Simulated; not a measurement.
# BeS: energies, forces and stress near the listed structure

How do energy, forces, pressure and gap of BeS change under moves of single atoms, random distortions, further strains and shifts, swapped elements, other functionals? Each case is one self-consistent run.

The COD entry's cell or inner coordinates are ideal or old and differ from later refinements, so a difference from it is no clean test against experiment.

Program: an electronic-structure code. Level of theory: DFT PBEsol, scalar-relativistic, plane waves, PAW. These are calculated values, not measurements.

1 further run of the same task is left out (set aside as unsound or not needed).

## 1. Starting point

The structure is cubic, space group F-43m (No. 216). The conventional cell has a = 4.850 Å, b = 4.850 Å, c = 4.850 Å, α = 90.00°, β = 90.00°, γ = 90.00°. Around Be (site symmetry -43m) lie 4 S at 2.10 Å. Around S (site symmetry -43m) lie 4 Be at 2.10 Å.

Coordinates:

```
CELL_PARAMETERS angstrom
0.00000 2.42500 2.42500
2.42500 0.00000 2.42500
2.42500 2.42500 0.00000
ATOMIC_POSITIONS crystal
Be 0.00000 0.00000 0.00000
S 0.75000 0.75000 0.75000
```

The structure comes from the Crystallography Open Database.

## 2. One element swapped, cell strained: S → Te, first probe

Against the listed cell: Te takes all sites of S, and lengths are scaled by 1.099 as a first guess of the size; strain xx, yy, zz, yz, xz, xy = -2.1, -2.1, -2.1, +0.0, +0.0, +0.0 %.

input.yaml reads:

```yaml
crystal:
  lattice:
    - [0.0, 2.6080722985, 2.6080722985]
    - [2.6080722985, 0.0, 2.6080722985]
    - [2.6080722985, 2.6080722985, 0.0]
  atoms:
    - { symbol: Be, position: [0.0, 0.0, 0.0] }
    - { symbol: Te, position: [0.75, 0.75, 0.75] }
basis:
  ecutwfc: 420
kpoints:
  mp_grid: { grid: [6, 6, 6] }
hamiltonian:
  xc: pbesol
scf:
  occupations: { method: gaussian, width: 0.1 }
output:
  forces: true
  stress: true
  eigenvalues: true
```

The log of the run (excerpt; [...] marks lines left out):

```text
Warning: RAYON_NUM_THREADS=1 ignored (pool sized by the plan → 1); use --threads N
[...]
Pseudopotentials: kind: paw
Pseudopotential: Be, paw, valence charge 2, recommended cutoff 420 eV (normal), Be.paw
Pseudopotential: Te, paw, valence charge 16, recommended cutoff 420 eV (normal), Te.paw
Functional definition: PBEsol
[...]
Crystal: 2 atoms, lattice volume = 35.480 Å³
Basis set: ecut = 420 eV, 701 PW (Γ), exchange–correlation on 50×50×50 points (8 copies of the dense FFT grid, shifted against one another)
Bands: 13, of which v1, the nominal top of the filled ones, is band 9 counted from 1 (8 counted from 0)
Symmetry: 24 space group operations
Space group: F-43m (ITA 216), of the structure as read, at distance tolerance 3.3e-5 Å
k-points: 16 of 216 (time reversal used)
[...]
SCF iter   1: F=—  HF=-6992.113605 eV  |F-HF|=—  |Δ(HF+E_count)|=         —  Δρ=3.04e-3  dr2=4.34e-3  ethr=1.77e-3  ⟨swp⟩=5.9  Hψ=1269  notcnv=0
[...]
SCF iter   6: F=-6992.111845 eV  HF=-6992.111845 eV  |F-HF|=1.41e-8  |Δ(HF+E_count)|=   1.35e-7  Δρ=5.58e-6  dr2=1.36e-8  ethr=5.56e-10  ⟨swp⟩=6.0  Hψ=914  notcnv=0
[...]
SCF converged after 6 iterations
Free energy (F): -6992.111845 eV
[...]
E sigma→0 (E₀):  -6992.111845 eV
Fermi energy:    11.409671 eV
[...]
--- Forces (eV/Å), atoms counted from 1 ---
  atom   1  Be    -0.00000000     0.00000000     0.00000000
  atom   2  Te    -0.00000000     0.00000000    -0.00000000
[...]
--- Stress (GPa, compression-positive) ---
       20.007402      -0.000000      -0.000000
       -0.000000      20.007402       0.000000
       -0.000000       0.000000      20.007402
  P = ⅓ Tr σ = 20.0074 GPa (200.074 kbar)
--- Band table (eV; the first three rows and the last of 16) ---
  k-point 0: bands = ["-25.9783", "-25.9783", "-25.9783", "-25.9465", "-25.9465", "-3.3019", "10.8020", "10.8020", "10.8020", "14.1525", "14.1525", "14.1525", "16.3476"]
[...]
```

It took 0.99 s on 1 thread of an x86-64 CPU, shared host; peak memory 0.34 GiB.

## 3. Substitution of an element, cell strained: S → Te

input.yaml, as its differences from that of step 2:

```diff
@@ -11,3 +11,3 @@
 kpoints:
-  mp_grid: { grid: [6, 6, 6] }
+  mp_grid: { grid: [10, 10, 10] }
 hamiltonian:
@@ -15,3 +15,3 @@
 scf:
-  occupations: { method: gaussian, width: 0.1 }
+  occupations: { method: gaussian, width: 0.02 }
 output:
@@ -20 +20,2 @@
   eigenvalues: true
+  populations: true
```

The log of the run (excerpt; [...] marks lines left out):

```text
Warning: RAYON_NUM_THREADS=1 ignored (pool sized by the plan → 1); use --threads N
[...]
Pseudopotentials: kind: paw
Pseudopotential: Be, paw, valence charge 2, recommended cutoff 420 eV (normal), Be.paw
Pseudopotential: Te, paw, valence charge 16, recommended cutoff 420 eV (normal), Te.paw
Functional definition: PBEsol
[...]
Crystal: 2 atoms, lattice volume = 35.480 Å³
Basis set: ecut = 420 eV, 701 PW (Γ), exchange–correlation on 50×50×50 points (8 copies of the dense FFT grid, shifted against one another)
Bands: 13, of which v1, the nominal top of the filled ones, is band 9 counted from 1 (8 counted from 0)
Symmetry: 24 space group operations
Space group: F-43m (ITA 216), of the structure as read, at distance tolerance 3.3e-5 Å
k-points: 47 of 1000 (time reversal used)
[...]
SCF iter   1: F=—  HF=-6992.124145 eV  |F-HF|=—  |Δ(HF+E_count)|=         —  Δρ=3.12e-3  dr2=4.70e-3  ethr=1.77e-3  ⟨swp⟩=6.4  Hψ=3911  notcnv=0
[...]
SCF iter   6: F=-6992.122219 eV  HF=-6992.122219 eV  |F-HF|=2.47e-8  |Δ(HF+E_count)|=   1.69e-7  Δρ=7.13e-6  dr2=2.35e-8  ethr=5.56e-10  ⟨swp⟩=6.0  Hψ=2717  notcnv=0
[...]
SCF converged after 6 iterations
Free energy (F): -6992.122219 eV
[...]
E sigma→0 (E₀):  -6992.122219 eV
Fermi energy:    11.407430 eV
[...]
--- Forces (eV/Å), atoms counted from 1 ---
  atom   1  Be    -0.00000000     0.00000000    -0.00000000
  atom   2  Te    -0.00000000     0.00000000     0.00000000
[...]
--- Stress (GPa, compression-positive) ---
       19.920446       0.000000      -0.000000
       -0.000000      19.920446       0.000000
       -0.000000       0.000000      19.920446
  P = ⅓ Tr σ = 19.9204 GPa (199.204 kbar)
--- Band table (eV; the first three rows and the last of 47) ---
  k-point 0: bands = ["-25.9856", "-25.9856", "-25.9856", "-25.9538", "-25.9538", "-3.3049", "10.7987", "10.7987", "10.7987", "14.1510", "14.1510", "14.1510", "16.3448"]
[...]
--- Löwdin populations: 2 sites ---
  site symbol       q [e]
     0     Be      0.6564
     1     Te     16.9097
  spilling = 0.024110 (of n_electrons = 18.000000)
```

Run time: 2.6 s. Hardware: 1 thread of an x86-64 CPU, shared host; peak memory 0.34 GiB.

By site:

| atom | Löwdin electrons |
| --- | --- |
| Be1 | 0.66 |
| Te2 | 16.91 |

The Löwdin counts miss 0.43 of the 18 electrons, which the atomic orbitals do not span, so they are no charges.

## 4. Substitution of an element, cell strained: S → Te, first probe

What differs from the listed cell: Te takes all sites of S, and lengths are scaled by 1.099 as a first guess of the size; strain xx, yy, zz, yz, xz, xy = +4.6, +4.6, +4.6, +0.0, +0.0, +0.0 %.

input.yaml reads:

```yaml
crystal:
  lattice:
    - [0.0, 2.7860728, 2.7860728]
    - [2.7860728, 0.0, 2.7860728]
    - [2.7860728, 2.7860728, 0.0]
  atoms:
    - { symbol: Be, position: [0.0, 0.0, 0.0] }
    - { symbol: Te, position: [0.75, 0.75, 0.75] }
basis:
  ecutwfc: 420
kpoints:
  mp_grid: { grid: [6, 6, 6] }
hamiltonian:
  xc: pbesol
scf:
  occupations: { method: gaussian, width: 0.1 }
output:
  forces: true
  stress: true
  eigenvalues: true
```

The log of the run (excerpt; [...] marks lines left out):

```text
Warning: RAYON_NUM_THREADS=1 ignored (pool sized by the plan → 1); use --threads N
[...]
Pseudopotentials: kind: paw
Pseudopotential: Be, paw, valence charge 2, recommended cutoff 420 eV (normal), Be.paw
Pseudopotential: Te, paw, valence charge 16, recommended cutoff 420 eV (normal), Te.paw
Functional definition: PBEsol
[...]
Crystal: 2 atoms, lattice volume = 43.252 Å³
Basis set: ecut = 420 eV, 869 PW (Γ), exchange–correlation on 54×54×54 points (8 copies of the dense FFT grid, shifted against one another)
Bands: 13, of which v1, the nominal top of the filled ones, is band 9 counted from 1 (8 counted from 0)
Symmetry: 24 space group operations
Space group: F-43m (ITA 216), of the structure as read, at distance tolerance 3.5e-5 Å
k-points: 16 of 216 (time reversal used)
[...]
SCF iter   1: F=—  HF=-6992.557840 eV  |F-HF|=—  |Δ(HF+E_count)|=         —  Δρ=2.51e-3  dr2=3.84e-3  ethr=1.77e-3  ⟨swp⟩=6.1  Hψ=1277  notcnv=0
[...]
SCF iter   6: F=-6992.556312 eV  HF=-6992.556312 eV  |F-HF|=1.16e-8  |Δ(HF+E_count)|=   8.94e-8  Δρ=4.44e-6  dr2=1.11e-8  ethr=5.56e-10  ⟨swp⟩=5.6  Hψ=912  notcnv=0
[...]
SCF converged after 6 iterations
Free energy (F): -6992.556312 eV
[...]
E sigma→0 (E₀):  -6992.556312 eV
Fermi energy:    8.645005 eV
[...]
--- Forces (eV/Å), atoms counted from 1 ---
  atom   1  Be    -0.00000000     0.00000000     0.00000000
  atom   2  Te    -0.00000000     0.00000000     0.00000000
[...]
--- Stress (GPa, compression-positive) ---
        1.137297      -0.000000      -0.000000
       -0.000000       1.137297       0.000000
       -0.000000       0.000000       1.137297
  P = ⅓ Tr σ = 1.1373 GPa (11.373 kbar)
--- Band table (eV; the first three rows and the last of 16) ---
  k-point 0: bands = ["-28.4906", "-28.4906", "-28.4906", "-28.4750", "-28.4750", "-4.7995", "7.7497", "7.7497", "7.7497", "11.3413", "11.3413", "11.3413", "11.7102"]
[...]
```

Wall time 1.1 s (1 thread of an x86-64 CPU, shared host); peak memory 0.34 GiB.

## 5. Substitution of an element, cell strained: S → Te

input.yaml, as its differences from that of step 4:

```diff
@@ -11,3 +11,3 @@
 kpoints:
-  mp_grid: { grid: [6, 6, 6] }
+  mp_grid: { grid: [8, 8, 8] }
 hamiltonian:
@@ -15,3 +15,3 @@
 scf:
-  occupations: { method: gaussian, width: 0.1 }
+  occupations: { method: gaussian, width: 0.02 }
 output:
```

The log of the run (excerpt; [...] marks lines left out):

```text
Warning: RAYON_NUM_THREADS=1 ignored (pool sized by the plan → 1); use --threads N
[...]
Pseudopotentials: kind: paw
Pseudopotential: Be, paw, valence charge 2, recommended cutoff 420 eV (normal), Be.paw
Pseudopotential: Te, paw, valence charge 16, recommended cutoff 420 eV (normal), Te.paw
Functional definition: PBEsol
[...]
Crystal: 2 atoms, lattice volume = 43.252 Å³
Basis set: ecut = 420 eV, 869 PW (Γ), exchange–correlation on 54×54×54 points (8 copies of the dense FFT grid, shifted against one another)
Bands: 13, of which v1, the nominal top of the filled ones, is band 9 counted from 1 (8 counted from 0)
Symmetry: 24 space group operations
Space group: F-43m (ITA 216), of the structure as read, at distance tolerance 3.5e-5 Å
k-points: 29 of 512 (time reversal used)
[...]
SCF iter   1: F=—  HF=-6992.564298 eV  |F-HF|=—  |Δ(HF+E_count)|=         —  Δρ=2.53e-3  dr2=3.84e-3  ethr=1.77e-3  ⟨swp⟩=7.1  Hψ=2448  notcnv=0
[...]
SCF iter   6: F=-6992.562767 eV  HF=-6992.562767 eV  |F-HF|=1.52e-8  |Δ(HF+E_count)|=   9.02e-8  Δρ=5.04e-6  dr2=1.51e-8  ethr=5.56e-10  ⟨swp⟩=5.7  Hψ=1604  notcnv=0
[...]
SCF converged after 6 iterations
Free energy (F): -6992.562767 eV
[...]
E sigma→0 (E₀):  -6992.562767 eV
Fermi energy:    8.643257 eV
[...]
--- Forces (eV/Å), atoms counted from 1 ---
  atom   1  Be    -0.00000000     0.00000000    -0.00000000
  atom   2  Te    -0.00000000     0.00000000     0.00000000
[...]
--- Stress (GPa, compression-positive) ---
        1.092897      -0.000000       0.000000
       -0.000000       1.092897       0.000000
       -0.000000       0.000000       1.092897
  P = ⅓ Tr σ = 1.0929 GPa (10.929 kbar)
--- Band table (eV; the first three rows and the last of 29) ---
  k-point 0: bands = ["-28.4964", "-28.4964", "-28.4964", "-28.4807", "-28.4807", "-4.8021", "7.7471", "7.7471", "7.7471", "11.3404", "11.3404", "11.3404", "11.7082"]
[...]
```

Wall time 1.5 s (1 thread of an x86-64 CPU, shared host); peak memory 0.36 GiB.

(Part 1 of 2 ends here.)
